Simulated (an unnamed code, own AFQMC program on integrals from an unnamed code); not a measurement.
**PdGe (singlet): AFQMC on the coupled-cluster ladder, def2-SVP**

Aim: compute PdGe (singlet) with auxiliary-field quantum Monte Carlo on the same integrals as coupled cluster, and set the energies side by side.

Computed with the unnamed code, Gaussian basis, and an in-house AFQMC program on its integrals; all values are calculated. Level: def2-SVP, frozen cores.

Plan: PBE (unrestricted); r2SCAN (unrestricted); PBE0 (unrestricted); B3LYP (unrestricted); wB97M-V (unrestricted); B2PLYP (unrestricted); CCSD(T) on RHF; CCSDT(Q) on RHF; CCSD(T) on RHF; CCSD(T) on RHF; Phaseless AFQMC, CISD trial on RHF; Free-projection AFQMC, CISD trial on RHF; UHF; CCSD(T) on UHF; CCSDT(Q) on UHF; Phaseless AFQMC, single-determinant trial on UHF; Free-projection AFQMC, CISD trial on UHF.

2 further runs of the same task are left out: 2 that didn't finish.

## (1) The geometry

The geometry is a PBE0/def2-TZVP stationary point (not a proven minimum). No spin-orbit coupling is included. Elements past krypton take def2 core potentials. The filled d shell of Ge may be among the frozen orbitals whatever the setting's name suggests; the logs give the count.

2 atoms, charge 0, spin multiplicity 1.

Atoms are counted from 1 here; the program's logs count them from 0.

Bond lengths: Pd1–Ge2 2.190 Å.

## (2) PBE (unrestricted)

Contents of in.yaml:

```yaml
crystal:
  periodic: [false, false, false]
  atoms:
    - {symbol: Pd, position_ang: [0.000000, 0.000000, 0.000000]}
    - {symbol: Ge, position_ang: [0.000000, 0.000000, 2.190000]}
basis:
  gaussian: {orbitals: def2-SVP}
magnetization: {spin_polarized: true, initial_magnetization: 0}
hamiltonian: {xc: {name: PBE}}
output: {orbitals: {seedname: orbitals}}
```

The run is started by

```bash
dft run in.yaml --threads 1 --pin off --events-out ev --progress --plain --max-ram 1843MiB
```

What it wrote:

```text
Functional definition: PBE
  name "PBE"
  cite "Perdew, Burke & Ernzerhof, Phys. Rev. Lett. 77, 3865 (1996) doi:10.1103/PhysRevLett.77.3865"
  parent pbe
  parameter kappa = 0.804
  parameter beta = 0.06672455060314922
  exchange = pbe_x(kappa = kappa, mu = beta*pi^2/3)
  correlation = pbe_c(beta = beta)
635 factors; their error is unknown
mean field evaluation 1: about -59973.2316 eV, gradient 4.1e1 eV
mean field evaluation 2: about -59499.0029 eV, gradient 1.9e2 eV
mean field evaluation 4: about -59973.4734 eV, gradient 4.3e1 eV
mean field evaluation 8: about -59982.4487 eV, gradient 7.8e-1 eV
mean field evaluation 16: about -59982.4139 eV, gradient 9.1e-4 eV
mean field evaluation 32: about -59980.1092 eV, gradient 3.7e-2 eV
mean field evaluation 64: about -59980.4351 eV, gradient 9.1e-1 eV
mean field evaluation 96: about -59972.3483 eV, gradient 3.0e1 eV
mean field evaluation 128: about -59979.6180 eV, gradient 2.1e0 eV
mean field -59982.41387010 eV, -2204.3130521859 hartree, gradient 5.9e-6 eV, S^2 0.000000; 13 other end points of the search recorded, 0 dependent functions left out
reference -59982.41390190 eV, -2204.3130533543 hartree; 25, 25 occupied and 38, 38 virtual orbitals, 635 factors
Total energy: -59982.41390190 eV, -2204.3130533543 hartree
```

Wall time 18 s (1 thread of Arm Neoverse V1, shared host).

From the report: ⟨S²⟩ of the determinant 0.000 (pure singlet: 0.00).

## (3) r2SCAN (unrestricted)

Changes to in.yaml since step 2:

```diff
@@ -8,3 +8,2 @@
 magnetization: {spin_polarized: true, initial_magnetization: 0}
-hamiltonian: {xc: {name: PBE}}
-output: {orbitals: {seedname: orbitals}}
+hamiltonian: {xc: {name: r2SCAN}}
```

Same command.

What it wrote (excerpt; [...] marks lines left out):

```text
Functional definition: r2SCAN
  name "r2SCAN"
  cite "Furness, Kaplan, Ning, Perdew & Sun, J. Phys. Chem. Lett. 11, 8208 (2020) doi:10.1021/acs.jpclett.0c02405"
  cite "Furness, Kaplan, Ning, Perdew & Sun, J. Phys. Chem. Lett. 11, 9248 (2020) doi:10.1021/acs.jpclett.0c03077"
  parent r2scan
[...]
635 factors; their error is unknown
[...]
mean field -59991.09583367 eV, -2204.6321084622 hartree, gradient 1.6e-5 eV, S^2 0.189676; 16 other end points of the search recorded, 0 dependent functions left out
reference -59991.09585200 eV, -2204.6321091358 hartree; 25, 25 occupied and 38, 38 virtual orbitals, 635 factors
Total energy: -59991.09585200 eV, -2204.6321091358 hartree
```

Wall time 48 s (1 thread of Arm Neoverse V1, shared host).

From the report: ⟨S²⟩ of the determinant 0.190 (pure singlet: 0.00).

## (4) PBE0 (unrestricted)

Changes to in.yaml since step 3:

```diff
@@ -8,2 +8,3 @@
 magnetization: {spin_polarized: true, initial_magnetization: 0}
-hamiltonian: {xc: {name: r2SCAN}}
+hamiltonian: {xc: {name: PBE0}}
+output: {orbitals: {seedname: orbitals}}
```

The command is unchanged.

What it wrote (excerpt; [...] marks lines left out):

```text
Functional definition: PBE0
  name "PBE0"
  cite "Adamo & Barone, J. Chem. Phys. 110, 6158 (1999) doi:10.1063/1.478522"
  cite "Perdew, Burke & Ernzerhof, Phys. Rev. Lett. 77, 3865 (1996) doi:10.1103/PhysRevLett.77.3865"
  parent pbe
[...]
648 factors; integrals over basis functions are off by at most 6.7e-4 eV
[...]
mean field -59982.47355472 eV, -2204.3152455552 hartree, gradient 7.5e-6 eV, S^2 0.122011; 9 other end points of the search recorded, 0 dependent functions left out
reference -59982.47357981 eV, -2204.3152464772 hartree; 25, 25 occupied and 38, 38 virtual orbitals, 648 factors
Total energy: -59982.47357981 eV, -2204.3152464772 hartree
```

Run time: 12 s. Hardware: 1 thread of Arm Neoverse V1, shared host.

From the report: ⟨S²⟩ of the determinant 0.122 (pure singlet: 0.00).

## (5) B3LYP (unrestricted)

Changes to in.yaml since step 4:

```diff
@@ -8,3 +8,2 @@
 magnetization: {spin_polarized: true, initial_magnetization: 0}
-hamiltonian: {xc: {name: PBE0}}
-output: {orbitals: {seedname: orbitals}}
+hamiltonian: {xc: {name: B3LYP}}
```

The command is unchanged.

What it wrote (excerpt; [...] marks lines left out):

```text
Functional definition: B3LYP
  name "B3LYP"
  cite "Stephens, Devlin, Chabalowski & Frisch, J. Phys. Chem. 98, 11623 (1994) doi:10.1021/j100096a001"
  cite "Becke, Phys. Rev. A 38, 3098 (1988) doi:10.1103/PhysRevA.38.3098"
  cite "Lee, Yang & Parr, Phys. Rev. B 37, 785 (1988) doi:10.1103/PhysRevB.37.785"
  cite "Vosko, Wilk & Nusair, Can. J. Phys. 58, 1200 (1980) doi:10.1139/p80-159"
[...]
648 factors; integrals over basis functions are off by at most 6.7e-4 eV
[...]
mean field -59992.56243727 eV, -2204.6860051505 hartree, gradient 2.6e-6 eV, S^2 0.000000; 3 other end points of the search recorded, 0 dependent functions left out
reference -59992.56261676 eV, -2204.6860117464 hartree; 25, 25 occupied and 38, 38 virtual orbitals, 648 factors
Total energy: -59992.56261676 eV, -2204.6860117464 hartree
```

It took 7.5 s on 1 thread of Arm Neoverse V1, shared host.

From the report: ⟨S²⟩ of the determinant 0.000 (pure singlet: 0.00).

## (6) wB97M-V (unrestricted)

Changes to in.yaml since step 5:

```diff
@@ -8,2 +8,3 @@
 magnetization: {spin_polarized: true, initial_magnetization: 0}
-hamiltonian: {xc: {name: B3LYP}}
+hamiltonian: {xc: {name: wB97M-V}}
+output: {orbitals: {seedname: orbitals}}
```

Same command.

What it wrote (excerpt; [...] marks lines left out):

```text
Functional definition: wB97M-V
  name "wB97M-V"
  cite "Mardirossian & Head-Gordon, J. Chem. Phys. 144, 214110 (2016) doi:10.1063/1.4952647"
  cite "Becke, J. Chem. Phys. 107, 8554 (1997) doi:10.1063/1.475007"
  cite "Vydrov & Van Voorhis, J. Chem. Phys. 133, 244103 (2010) doi:10.1063/1.3521275"
  # Of w^i u^j: cxij and so on, Table III.
[...]
  gx(w, u) = 1 - cx + cx01*u + cx10*w
  gss(w, u) = css00 + css04*u^4 + css10*w + css20*w^2 + css43*w^4*u^3
  gos(w, u) = cos00 + cos10*w + (cos20 + cos21*u)*w^2 + (cos60 + cos61*u)*w^6
[...]
      + integral(e_c_pw_mod_opposite_spin*gos(b97_w_opposite, b97_u_opposite)) + vv10(b, c)
648 factors; integrals over basis functions are off by at most 6.7e-4 eV
161 factors; integrals over basis functions are off by at most 1.6e-5 eV
[...]
mean field -59984.55448969 eV, -2204.3917185047 hartree, gradient 3.2e-6 eV, S^2 0.000000; 2 other end points of the search recorded, 0 dependent functions left out
reference -59984.55452788 eV, -2204.3917199082 hartree; 25, 25 occupied and 38, 38 virtual orbitals, 648 factors
Total energy: -59984.55452788 eV, -2204.3917199082 hartree
```

Run time: 61 s. Hardware: 1 thread of Arm Neoverse V1, shared host; peak memory 0.32 GiB.

From the report: ⟨S²⟩ of the determinant 0.000 (pure singlet: 0.00).

## (7) B2PLYP (unrestricted)

Changes to in.yaml since step 6:

```diff
@@ -8,3 +8,3 @@
 magnetization: {spin_polarized: true, initial_magnetization: 0}
-hamiltonian: {xc: {name: wB97M-V}}
-output: {orbitals: {seedname: orbitals}}
+hamiltonian: {xc: {name: B2PLYP}}
+correlation: {electrons: outside_noble_gas}
```

Launched as before.

What it wrote (excerpt; [...] marks lines left out):

```text
Functional definition: B2PLYP
  name "B2PLYP"
  cite "Grimme, J. Chem. Phys. 124, 034108 (2006) doi:10.1063/1.2148954"
  cite "Becke, Phys. Rev. A 38, 3098 (1988) doi:10.1103/PhysRevA.38.3098"
  cite "Lee, Yang & Parr, Phys. Rev. B 37, 785 (1988) doi:10.1103/PhysRevB.37.785"
[...]
648 factors; integrals over basis functions are off by at most 6.7e-4 eV
[...]
mean field -59969.44717667 eV, -2203.8365349912 hartree, gradient 2.0e-6 eV, S^2 0.529562; 10 other end points of the search recorded, 0 dependent functions left out
18 core orbitals not correlated: weight in the atoms' cores, before any rotation towards them, 1.000 or more for the frozen orbitals, at most 0.000 for the correlated occupied ones
reference -59969.44729283 eV, -2203.8365392601 hartree; 7, 7 occupied and 38, 38 virtual orbitals, 648 factors
second order -12.00890612 eV of doubles, -0.00000000 eV of singles
Total energy: -59972.68969748 eV, -2203.9556954333 hartree
```

It took 18 s on 1 thread of Arm Neoverse V1, shared host.

From the report: ⟨S²⟩ of the determinant 0.530 (pure singlet: 0.00). The determinant is far from a pure spin state, so its energy mixes those of several spin states (harmless only where they are near-degenerate, as at dissociation).

## (8) CCSD(T) on RHF

Contents of in.yaml:

```yaml
crystal:
  periodic: [false, false, false]
  atoms:
    - {symbol: Pd, position_ang: [0.000000, 0.000000, 0.000000]}
    - {symbol: Ge, position_ang: [0.000000, 0.000000, 2.190000]}
basis:
  gaussian: {orbitals: def2-SVP}
magnetization: {spin_polarized: false}
correlation: {method: ccsd_t, electrons: outside_noble_gas, hamiltonian_folder: ham}
```

Launched as before.

What it wrote (excerpt; [...] marks lines left out):

```text
Functional definition: HF
  name "HF"
  cite "Fock, Z. Phys. 61, 126 (1930) doi:10.1007/BF01340294"
  parent pbe
[...]
648 factors; integrals over basis functions are off by at most 6.7e-4 eV
[...]
mean field -59920.96830443 eV, -2202.0549692966 hartree, gradient 2.9e-6 eV, S^2 0.000000; 15 other end points of the search recorded, 0 dependent functions left out; unrestricted orbitals would lower it
[...]
determinant -59920.96830443 eV, -2202.0549692966 hartree, with singles and doubles -59930.19273677 eV, -2202.3939609327 hartree
determinant -59919.62678068 eV, -2202.0056692083 hartree, with singles and doubles -59928.14924572 eV, -2202.3188640219 hartree
determinant -59909.59819982 eV, -2201.6371256591 hartree, with singles and doubles -59917.88324066 eV, -2201.9415952943 hartree
determinant -59909.34983646 eV, -2201.6279984742 hartree, with singles and doubles -59916.57494665 eV, -2201.8935163761 hartree
18 core orbitals not correlated: weight in the atoms' cores, before any rotation towards them, 1.000 or more for the frozen orbitals, at most 0.000 for the correlated occupied ones
reference -59920.96830443 eV, -2202.0549692966 hartree; 7, 7 occupied and 38, 38 virtual orbitals, 648 factors
second order -9.51909130 eV of doubles, -0.00000000 eV of singles
cycle   1  -9.22992392 eV  change   -5.5e-3 eV  update   4.1e-3
[...]
cycle   9  -9.23130021 eV  change    7.5e-6 eV  update   6.0e-6
perturbative correction -0.70541164 eV, -0.0259233997 hartree
Total energy: -59930.90501628 eV, -2202.4201367217 hartree
```

It took 9 s on 1 thread of Arm Neoverse V1, shared host.

From the report: correlation -9.9367 eV; T1 0.058; largest double amplitude 0.07.

This run also writes the integrals to the folder ham.

## (9) CCSDT(Q) on RHF

Changes to in.yaml since step 8:

```diff
@@ -8,2 +8,2 @@
 magnetization: {spin_polarized: false}
-correlation: {method: ccsd_t, electrons: outside_noble_gas, hamiltonian_folder: ham}
+correlation: {method: ccsdt_q, electrons: outside_noble_gas}
```

The command is unchanged.

What it wrote (excerpt; [...] marks lines left out):

```text
Functional definition: HF
  name "HF"
  cite "Fock, Z. Phys. 61, 126 (1930) doi:10.1007/BF01340294"
  parent pbe
[...]
1049 factors; integrals over basis functions are off by at most 1.2e-7 eV
[...]
mean field -59920.96853234 eV, -2202.0549776722 hartree, gradient 2.1e-6 eV, S^2 0.000000; 15 other end points of the search recorded, 0 dependent functions left out; unrestricted orbitals would lower it
determinant -59920.96853234 eV, -2202.0549776722 hartree, with singles and doubles -59930.19297510 eV, -2202.3939696911 hartree
determinant -59919.62700721 eV, -2202.0056775331 hartree, with singles and doubles -59928.14949380 eV, -2202.3188731384 hartree
determinant -59909.59850394 eV, -2201.6371368353 hartree, with singles and doubles -59917.88353724 eV, -2201.9416061933 hartree
determinant -59909.35021602 eV, -2201.6280124228 hartree, with singles and doubles -59916.57536322 eV, -2201.8935316847 hartree
18 core orbitals not correlated: weight in the atoms' cores, before any rotation towards them, 1.000 or more for the frozen orbitals, at most 0.000 for the correlated occupied ones
reference -59920.96853234 eV, -2202.0549776722 hartree; 7, 7 occupied and 38, 38 virtual orbitals, 1049 factors
second order -9.51910153 eV of doubles, -0.00000000 eV of singles
cycle   1  -8.45362562 eV  change     1.1e0 eV  update   2.4e-1
[...]
cycle  23  -9.91309567 eV  change   -6.7e-7 eV  update   6.8e-7
perturbative correction -0.03728677 eV, -0.0013702635 hartree
Total energy: -59930.91891478 eV, -2202.4206474822 hartree
```

It took 35 s on 1 thread of Arm Neoverse V1, shared host; peak memory 0.39 GiB.

From the report: correlation -9.9504 eV; T1 0.066; largest double amplitude 0.08.

## (10) CCSD(T) on RHF

Changes to in.yaml since step 9:

```diff
@@ -6,4 +6,4 @@
 basis:
-  gaussian: {orbitals: def2-SVP}
+  gaussian: {orbitals: def2-TZVPP}
 magnetization: {spin_polarized: false}
-correlation: {method: ccsdt_q, electrons: outside_noble_gas}
+correlation: {method: ccsd_t, electrons: outside_noble_gas}
```

Launched as before.

What it wrote (excerpt; [...] marks lines left out):

```text
Functional definition: HF
  name "HF"
  cite "Fock, Z. Phys. 61, 126 (1930) doi:10.1007/BF01340294"
  parent pbe
[...]
731 factors; integrals over basis functions are off by at most 1.1e-3 eV
[...]
mean field -59929.04313111 eV, -2202.3517137040 hartree, gradient 2.6e-6 eV, S^2 0.000000; 16 other end points of the search recorded, 0 dependent functions left out; unrestricted orbitals would lower it
determinant -59929.04313111 eV, -2202.3517137040 hartree, with singles and doubles -59941.85977617 eV, -2202.8227167225 hartree
determinant -59927.75705448 eV, -2202.3044512593 hartree, with singles and doubles -59939.87449381 eV, -2202.7497589412 hartree
determinant -59917.90004345 eV, -2201.9422127854 hartree, with singles and doubles -59929.60348894 eV, -2202.3723064745 hartree
determinant -59917.71725384 eV, -2201.9354953912 hartree, with singles and doubles -59928.45611133 eV, -2202.3301411249 hartree
18 core orbitals not correlated: weight in the atoms' cores, before any rotation towards them, 1.000 or more for the frozen orbitals, at most 0.000 for the correlated occupied ones
reference -59929.04313111 eV, -2202.3517137040 hartree; 7, 7 occupied and 79, 79 virtual orbitals, 731 factors
second order -13.84015744 eV of doubles, -0.00000000 eV of singles
cycle   1  -12.73471416 eV  change   -2.8e-1 eV  update   3.1e-2
[...]
cycle  12  -12.76467994 eV  change    1.5e-6 eV  update   4.9e-6
perturbative correction -0.93438383 eV, -0.0343379724 hartree
Total energy: -59942.74219488 eV, -2202.8551450118 hartree
```

It took 26 s on 1 thread of Arm Neoverse V1, shared host; peak memory 0.25 GiB.

From the report: correlation -13.6991 eV; T1 0.051; largest double amplitude 0.06.

## (11) CCSD(T) on RHF

Changes to in.yaml since step 10:

```diff
@@ -6,3 +6,3 @@
 basis:
-  gaussian: {orbitals: def2-TZVPP}
+  gaussian: {orbitals: "def2-QZVPP.json"}
 magnetization: {spin_polarized: false}
```

The command is unchanged.

What it wrote (excerpt; [...] marks lines left out):

```text
Functional definition: HF
  name "HF"
  cite "Fock, Z. Phys. 61, 126 (1930) doi:10.1007/BF01340294"
  parent pbe
[...]
1214 factors; integrals over basis functions are off by at most 1.1e-3 eV
[...]
mean field -59930.24008348 eV, -2202.3957008922 hartree, gradient 4.8e-6 eV, S^2 0.000000; 14 other end points of the search recorded, 0 dependent functions left out; unrestricted orbitals would lower it
determinant -59930.24008348 eV, -2202.3957008922 hartree, with singles and doubles -59943.97711224 eV, -2202.9005273878 hartree
determinant -59928.97366024 eV, -2202.3491606965 hartree, with singles and doubles -59941.96666591 eV, -2202.8266448478 hartree
determinant -59919.20101341 eV, -2201.9900225497 hartree, with singles and doubles -59931.79619075 eV, -2202.4528867795 hartree
18 core orbitals not correlated: weight in the atoms' cores, before any rotation towards them, 1.000 or more for the frozen orbitals, at most 0.000 for the correlated occupied ones
reference -59930.24008348 eV, -2202.3957008922 hartree; 7, 7 occupied and 152, 152 virtual orbitals, 1214 factors
second order -14.90471708 eV of doubles, -0.00000000 eV of singles
cycle   1  -13.52635668 eV  change   -5.7e-1 eV  update   3.9e-2
[...]
cycle  12  -13.58117162 eV  change   -6.8e-6 eV  update   6.5e-6
perturbative correction -1.09916212 eV, -0.0403934630 hartree
Total energy: -59944.92041722 eV, -2202.9351932065 hartree
```

Run time: 91 s. Hardware: 1 thread of Arm Neoverse V1, shared host; peak memory 0.88 GiB.

From the report: correlation -14.6803 eV; T1 0.051; largest double amplitude 0.05.

## (12) Phaseless AFQMC, CISD trial on RHF

It reads the integrals that the CCSD(T) run on this determinant wrote.

The run is started by

```bash
afqmc ham --method phaseless --trial cisd --walkers 60 --populations 1 --least-time 40 --time-step 0.005 --steps-per-block 50 --equilibration-blocks 40 --max-blocks 300 --target-error 0.00045 --factor-cut 1e-05 --seed 81 --release-times 0.24,0.6,1.2,1.8,2.6 --release-step 0.04 --release-every 4 --taylor-order 6
```

What it wrote:

```text
orbitals 45  electrons 7 7  factors 393 of 648
reference energy -2202.05496930 Eh
CCSD correlation -0.33924379 Eh in 16 cycles, weight of the determinant in the CISD state 0.7751
energy of the start -2202.394213 Eh
 block  time / (1/Eh)  mean weight  energy / Eh
     1     0.250  0.9991  -2202.389457
     2     0.500  1.0000  -2202.393098
     3     0.750  0.9967  -2202.399551
     4     1.000  1.0003  -2202.402024
     5     1.250  1.0026  -2202.412555
     6     1.500  0.9988  -2202.418578
     7     1.750  0.9987  -2202.403219
     8     2.000  0.9998  -2202.411785
     9     2.250  0.9980  -2202.422711
    10     2.500  1.0001  -2202.412772
    17     4.250  1.0002  -2202.405770
    25     6.250  0.9985  -2202.401243
    33     8.250  0.9991  -2202.420063
    41    10.250  0.9981  -2202.400187
    49    12.250  1.0005  -2202.420399
    57    14.250  1.0001  -2202.421931
    65    16.250  0.9995  -2202.416997
    73    18.250  1.0006  -2202.444466
    81    20.250  1.0016  -2202.426041
    89    22.250  1.0013  -2202.425500
    97    24.250  0.9992  -2202.420196
   105    26.250  1.0012  -2202.398704
   113    28.250  1.0003  -2202.408766
   121    30.250  0.9985  -2202.409044
   129    32.250  1.0000  -2202.403570
   137    34.250  1.0014  -2202.437651
   145    36.250  1.0011  -2202.423977
   153    38.250  1.0039  -2202.411914
   161    40.250  0.9999  -2202.440302
   169    42.250  0.9974  -2202.423061
   177    44.250  1.0014  -2202.420782
   185    46.250  0.9988  -2202.434582
   193    48.250  1.0012  -2202.406827
   201    50.250  1.0004  -2202.424271
   209    52.250  0.9994  -2202.429054
   217    54.250  0.9991  -2202.427638
   225    56.250  1.0010  -2202.445675
   233    58.250  0.9994  -2202.404634
   241    60.250  0.9999  -2202.398374
   249    62.250  1.0010  -2202.411395
   257    64.250  0.9978  -2202.432239
   265    66.250  1.0023  -2202.397797
   273    68.250  0.9993  -2202.411772
   281    70.250  1.0023  -2202.389603
   289    72.250  1.0034  -2202.424744
   297    74.250  1.0002  -2202.404318
   305    76.250  0.9998  -2202.416643
   313    78.250  0.9970  -2202.416689
   321    80.250  1.0028  -2202.423281
   329    82.250  1.0024  -2202.422196
   337    84.250  1.0024  -2202.407109
blocks merged  error / Eh  count
     1  0.000862  300
     2  0.001085  150
     4  0.001331  75
     8  0.001587  37
    16  0.002060  18
    32  0.002078  9
released: time / (1/Eh)  energy / Eh  error  mean overlap
  0.24  -2202.418082  0.002186  1.0020
  0.60  -2202.419200  0.001741  0.9989
  1.20  -2202.419875  0.003190  0.9983
  1.80  -2202.416175  0.003924  1.0202
  2.60  -2202.423557  0.006986  1.0215
energy -2202.417500 +/- 0.002060 Eh
```

Hardware: 1 thread of Arm Neoverse V1, shared host.

Energy -59930.8333 ± 0.0560 eV. The run doesn't count as converged. Caveats: constraint bias not in the error; error not settled; error above the target.

## (13) Free-projection AFQMC, CISD trial on RHF

It reads the integrals that the CCSD(T) run on this determinant wrote.

The run is started by

```bash
afqmc ham --method free --trial cisd --walkers 60 --time-step 0.03 --max-blocks 80 --target-error 0.00045 --factor-cut 1e-05 --seed 1346 --times 0,0.21,0.42,0.81,1.2,1.8,2.4,3 --taylor-order 8
```

What it wrote:

```text
orbitals 45  electrons 7 7  factors 393 of 648
reference energy -2202.05496930 Eh
CCSD correlation -0.33924379 Eh in 16 cycles, weight of the determinant in the CISD state 0.7751
repeat  energy at the last time / Eh  error
    10  -2202.414747  0.006282
    20  -2202.423253  0.005835
    30  -2202.424517  0.004728
    40  -2202.423925  0.003650
    50  -2202.418895  0.003335
    60  -2202.418768  0.002816
    70  -2202.418802  0.002506
    80  -2202.418335  0.002265
time / (1/Eh)  energy / Eh  error  mean overlap
  0.00  -2202.395159  0.001222  1.2942
  0.21  -2202.403667  0.001075  1.2974
  0.42  -2202.408050  0.001036  1.2954
  0.81  -2202.411434  0.001127  1.3075
  1.20  -2202.414718  0.001429  1.3105
  1.80  -2202.417051  0.001429  1.3194
  2.40  -2202.418415  0.001731  1.3437
  3.00  -2202.418335  0.002265  1.3997
energy -2202.418335 +/- 0.002265 Eh
```

Energy -59930.8560 ± 0.0616 eV. The run doesn't count as converged. Caveats: remainder of the start not in the error; error above the target.

(Continued in part 2 of 2.)
